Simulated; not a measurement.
# ScF3: response to strain, part 2 of 2

ScF3 is deformed so: zz strain of -2 %. What stress and forces result, by LAPW, PAW and all-electron datasets made for the crystal?

DFT LDA; a database cell (COD). «Crystal datasets» are all-electron PAW datasets made for this crystal. The steps go on from the part before.

### Step 5. All-electron PAW on datasets made for the crystal

input.yaml

```yaml
crystal:
  lattice:
    - [4.01245, 0.0, 0.0]
    - [0.0, 4.01245, 0.0]
    - [0.0, 0.0, 3.932201]
  atoms:
    - { symbol: Sc, position: [0.0, 0.0, 0.0] }
    - { symbol: F, position: [0.5, 0.0, 0.0] }
    - { symbol: F, position: [0.0, 0.5, 0.0] }
    - { symbol: F, position: [0.0, 0.0, 0.5] }
kpoints:
  mp_grid: { grid: [6, 6, 6] }
scf:
  occupations: { method: fermi_dirac, width: 0.02 }
hamiltonian:
  xc: lda
  pseudopotentials: { kind: all_electron, datasets: crystal }
output:
  forces: true
  stress: true
  eigenvalues: true
  efg: { contact_densities: true }
```

Run with:

```console
> dft run input.yaml --threads 1 --pin off --max-ram 4096MiB --backend cpu --events-out ev --progress --plain --runs-dir out
```

The log of the run:

```text
hamiltonian.pseudopotentials.datasets: crystal makes datasets for this crystal and solves the spheres of its atoms anew in each pass: cutoff 420.0 eV, the density's 1680.0 eV; for an error of 0.50 meV an atom under PBE, 2.0 meV for the cell; an energy difference from a run of another recipe may be off by several times the error for the cell, under r2SCAN by more, where some 0.1 meV an atom stays at smaller errors; F in spheres of 0.910 Å, 7 of its electrons in bands; Sc in spheres of 1.048 Å, 11 of its electrons in bands
Engine: dft
Pseudopotentials: kind: all_electron
Pseudopotential: Sc, paw, valence charge 11, recommended cutoff 420 eV (normal), Koelling and Harmon's equation, gaussian nucleus
Pseudopotential: F, paw, valence charge 7, recommended cutoff 420 eV (normal), Koelling and Harmon's equation, gaussian nucleus
Functional definition: SPW92
  exchange = slater_x
  correlation = pw_c
Crystal: 4 atoms, lattice volume = 63.307 Å³
Basis set: ecut = 420 eV, 1229 PW (Γ)
Bands: 20, of which v1, the nominal top of the filled ones, is band 16 counted from 1 (15 counted from 0)
Symmetry: 16 space group operations
Space group: P4/mmm (ITA 123), of the structure as read, at distance tolerance 4.0e-5 Å
k-points: 40 of 216
Non-local potential: Sc, projectors of the file, l = 0: 2, l = 1: 2, l = 2: 2
Non-local potential: F, projectors of the file, l = 0: 1, l = 1: 2
PAW form: soft (Blöchl's): semilocal exchange-correlation on the pseudo side does not see the compensation charge
PAW one-centre angular grid: Sc, 590 points (default); XC on its mesh's 1867 points in the sphere
PAW one-centre angular grid: F, 110 points (default); XC on its mesh's 1899 points in the sphere
Initial density: superposition of atomic densities (neutral atoms: chi_scale 0, normalization atom)
Initial wavefunctions: pseudopotential atomic-orbital guess
Functional: x = slater, c = lda
iter 1 solved again at ethr=2.26e-2 eV; its pass at ethr=1.00e-1 eV (dr2=7.23e0 eV) is discarded
SCF iter   1: F=—  HF=-28871.288741 eV  |F-HF|=—  |Δ(HF+E_count)|=         —  Δρ=1.16e-1  dr2=7.62e0  ethr=2.26e-2  ⟨swp⟩=2.2  Hψ=3699  notcnv=0
preconditioner: auto → Resta (q_TF=auto, 2.435 Å⁻¹)  ε∞=2.8  [insulator: Δε(μ)=9.273 eV  Ē_g=19.227 eV  σ=0.020 eV  W_gap=1.00  n_scr=18 (ndim 8)  ℏωp=25.6 eV  f_vac=0.147  D(μ)=0.00/eV (n_scr^D=0)  ε∞_Penn≈2.8]
iter 2 solved again at ethr=1.29e-3 eV; its pass at ethr=2.26e-2 eV (dr2=4.12e-1 eV) is discarded
SCF iter   2: F=—  HF=-28869.210502 eV  |F-HF|=—  |Δ(HF+E_count)|=    2.08e0  Δρ=4.25e-2  dr2=4.13e-1  ethr=1.29e-3  ⟨swp⟩=2.9  Hψ=3953  notcnv=0  defer=6
SCF iter   3: F=—  HF=-28869.074589 eV  |F-HF|=—  |Δ(HF+E_count)|=   1.36e-1  Δρ=1.62e-2  dr2=1.45e-1  ethr=1.29e-3  ⟨swp⟩=3.1  Hψ=1965  notcnv=0  defer=3
SCF iter   4: F=—  HF=-28869.041552 eV  |F-HF|=—  |Δ(HF+E_count)|=   3.30e-2  Δρ=4.52e-3  dr2=1.03e-2  ethr=4.52e-4  ⟨swp⟩=3.2  Hψ=2029  notcnv=0  defer=9
SCF iter   5: F=—  HF=-28869.047214 eV  |F-HF|=—  |Δ(HF+E_count)|=   5.66e-3  Δρ=2.02e-3  dr2=1.98e-3  ethr=3.21e-5  ⟨swp⟩=3.8  Hψ=1981  notcnv=0  defer=15
SCF iter   6: F=—  HF=-28869.047826 eV  |F-HF|=—  |Δ(HF+E_count)|=   6.12e-4  Δρ=1.94e-3  dr2=1.44e-3  ethr=6.18e-6  ⟨swp⟩=4.1  Hψ=2447  notcnv=0  defer=9
SCF iter   7: F=—  HF=-28869.047451 eV  |F-HF|=—  |Δ(HF+E_count)|=   3.75e-4  Δρ=4.05e-4  dr2=8.76e-5  ethr=4.50e-6  ⟨swp⟩=3.5  Hψ=1723  notcnv=0  defer=4
SCF iter   8: F=—  HF=-28869.047568 eV  |F-HF|=—  |Δ(HF+E_count)|=   1.17e-4  Δρ=5.68e-5  dr2=2.00e-6  ethr=2.74e-7  ⟨swp⟩=2.1  Hψ=3286  notcnv=0  defer=2
SCF iter   9: F=—  HF=-28869.047573 eV  |F-HF|=—  |Δ(HF+E_count)|=   4.15e-6  Δρ=1.79e-5  dr2=2.33e-7  ethr=6.26e-9  ⟨swp⟩=3.1  Hψ=1592  notcnv=0  defer=2
SCF iter  10: F=-28869.047573 eV  HF=-28869.047573 eV  |F-HF|=2.35e-8  |Δ(HF+E_count)|=   7.15e-7  Δρ=3.09e-6  dr2=5.86e-9  ethr=7.27e-10  ⟨swp⟩=3.0  Hψ=1758  notcnv=0  defer=2
SCF 1 converged in 10 iterations: F = -28869.047584 eV  dr2 = 5.86e-9
  Residual-converged pass: ⟨swp⟩=4.1  Hψ=2253  notcnv=0  max |occ|·‖R‖ = 6.5e-6 eV (tolerance 6.7e-6 eV)  dr2=6.31e-9  dr2_onsite=1.23e-9  max |Δocc| = 0.0e0
SCF converged after 10 iterations
Free energy (F): -28869.047584 eV
Harris-Foulkes:  -28869.047584 eV  (|F-HF|=2.35e-8)
Internal energy: -28869.047584 eV  (E = F + TS)
E sigma→0 (E₀):  -28869.047584 eV
Past the cutoff: the bands carry plane waves up to 1.75 times it, of which those up to 1.5 times it add -0.000243 eV an atom, each by itself; the spheres take 0.000408 eV an atom off the energy for waves past 1.75 times it
By the cutoff:   a pressure is off by up to 0.009 GPa (1.2 times the spheres' own share and the shells' term, over an atom's volume, and 0.004 GPa: a bound that held against runs at twice the plane waves)
Past the cutoffs: a stress includes 0.0028 GPa for waves and charges beyond them, in addition to the slope of what the spheres take
In the spheres:  the bands' charges fall short by 5.9e-7 e at most (sound up to 1e-3)
Fermi energy:    2.866058 eV
--- Per-component energies (eV) ---
  The terms above E_closure are by the made datasets' own strengths, without shells solved beside the bands.
--- Forces (eV/Å), atoms counted from 1 ---
  atom   1  Sc     0.00000000     0.00000000     0.00000000
  atom   2  F     -0.00000000    -0.00000000    -0.00000000
  atom   3  F      0.00000000     0.00000000     0.00000000
  atom   4  F     -0.00000000     0.00000000     0.00000000
  max |Σ_I F_I| component: 1.15e-29 eV/Å
--- Stress (GPa, compression-positive) ---
       -2.596719       0.000000       0.000000
        0.000000      -2.596719       0.000000
        0.000000       0.000000       2.648213
  P = ⅓ Tr σ = -0.8484 GPa (-8.484 kbar)
--- PAW observables at the nuclei: V_zz in 10²¹ V/m², potentials from the cell's mean, atoms counted from 1 ---
  atom   1  Sc V_zz =    -1.447686   η = 0.0000   by run symmetry: allowed
            electrostatic potential = -2359.533465 V   contact ρ = 48280.093908 e/Å³
  atom   2  F  V_zz =    +5.632278   η = 0.0179   by run symmetry: allowed
            electrostatic potential = -731.466635 V   contact ρ = 3085.331746 e/Å³
  atom   3  F  V_zz =    +5.632278   η = 0.0179   by run symmetry: allowed
            electrostatic potential = -731.466635 V   contact ρ = 3085.331746 e/Å³
  atom   4  F  V_zz =    +4.868960   η = 0.0000   by run symmetry: allowed
            electrostatic potential = -731.267629 V   contact ρ = 3085.357983 e/Å³
--- Band table (eV; the first three rows and the last of 40) ---
  k-point 0: bands = ["-45.5397", "-24.5656", "-24.5043", "-24.5043", "-20.1118", "-19.7672", "-19.6433", "-2.0773", "-2.0773", "-2.0626", "-1.0181", "-1.0181", "-0.8469", "-0.8368", "-0.8065", "-0.8065", "5.9901", "5.9901"]
  k-point 1: bands = ["-45.5380", "-24.7291", "-24.5027", "-24.5027", "-19.9085", "-19.6710", "-19.6415", "-2.4251", "-2.0474", "-2.0474", "-1.1615", "-1.1615", "-1.1209", "-0.8749", "-0.8061", "-0.8061", "6.0130", "6.2496"]
  k-point 2: bands = ["-45.5344", "-25.0135", "-24.4996", "-24.4996", "-19.8275", "-19.6379", "-19.1799", "-3.2618", "-1.9495", "-1.9495", "-1.4721", "-1.4721", "-1.4338", "-0.9498", "-0.8018", "-0.8018", "6.0383", "6.7655"]
  k-point 39: bands = ["-45.5225", "-25.1279", "-24.9352", "-24.9352", "-18.9002", "-18.8129", "-18.8129", "-3.6704", "-3.3445", "-3.2717", "-2.7740", "-2.7740", "-2.5505", "-0.3462", "-0.3462", "-0.2525", "7.6638", "7.7406"]
```

Wall time 13 s (1 thread of Intel Xeon Platinum 8488C (Sapphire Rapids), shared host); peak memory 0.61 GiB.

In short: pressure -0.85 GPa; gap on the k mesh 6.24 eV; Vzz Sc1 -1.45 (η = 0.00), F2 5.63 (η = 0.02), F4 4.87 (η = 0.00) (10²¹ V/m²).

### Step 6. Side by side

Stress (GPa, compression positive):

| method | xx | yy | zz | yz | xz | xy |
| --- | --- | --- | --- | --- | --- | --- |
| LAPW | -2.60 | -2.60 | 2.65 | 0.00 | 0.00 | 0.00 |
| PAW | -2.65 | -2.65 | 2.58 | 0.00 | 0.00 | 0.00 |
| crystal datasets | -2.60 | -2.60 | 2.65 | 0.00 | 0.00 | 0.00 |

| method | pressure (GPa) | gap on the k mesh (eV) | Vzz Sc1 (10²¹ V/m²) | Vzz F2 (10²¹ V/m²) | Vzz F4 (10²¹ V/m²) | SCF cycles, all passes |
| --- | --- | --- | --- | --- | --- | --- |
| LAPW | -0.85 | 6.24 | – | – | – | 10 |
| PAW | -0.91 | 6.24 | -1.37 | 5.69 | 4.91 | 7 |
| crystal datasets | -0.85 | 6.24 | -1.45 | 5.63 | 4.87 | 10 |

### Step 7. Outcome

This closing draws on all 2 parts.

| quantity | value |
| --- | --- |
| pressure | LAPW -0.85, PAW -0.91, crystal datasets -0.85 GPa |
| largest shear or deviatoric stress (LAPW) | 3.50 GPa |

The largest part of the stress beyond the pressure is 3.50 GPa in size, in the zz component; the atoms are carried along and not relaxed. No run of the undeformed cell stands beside it, so the pressure holds what the given cell had before the change. PAW: stress within 0.06 GPa of LAPW. Crystal datasets: stress within 0.01 GPa of LAPW.
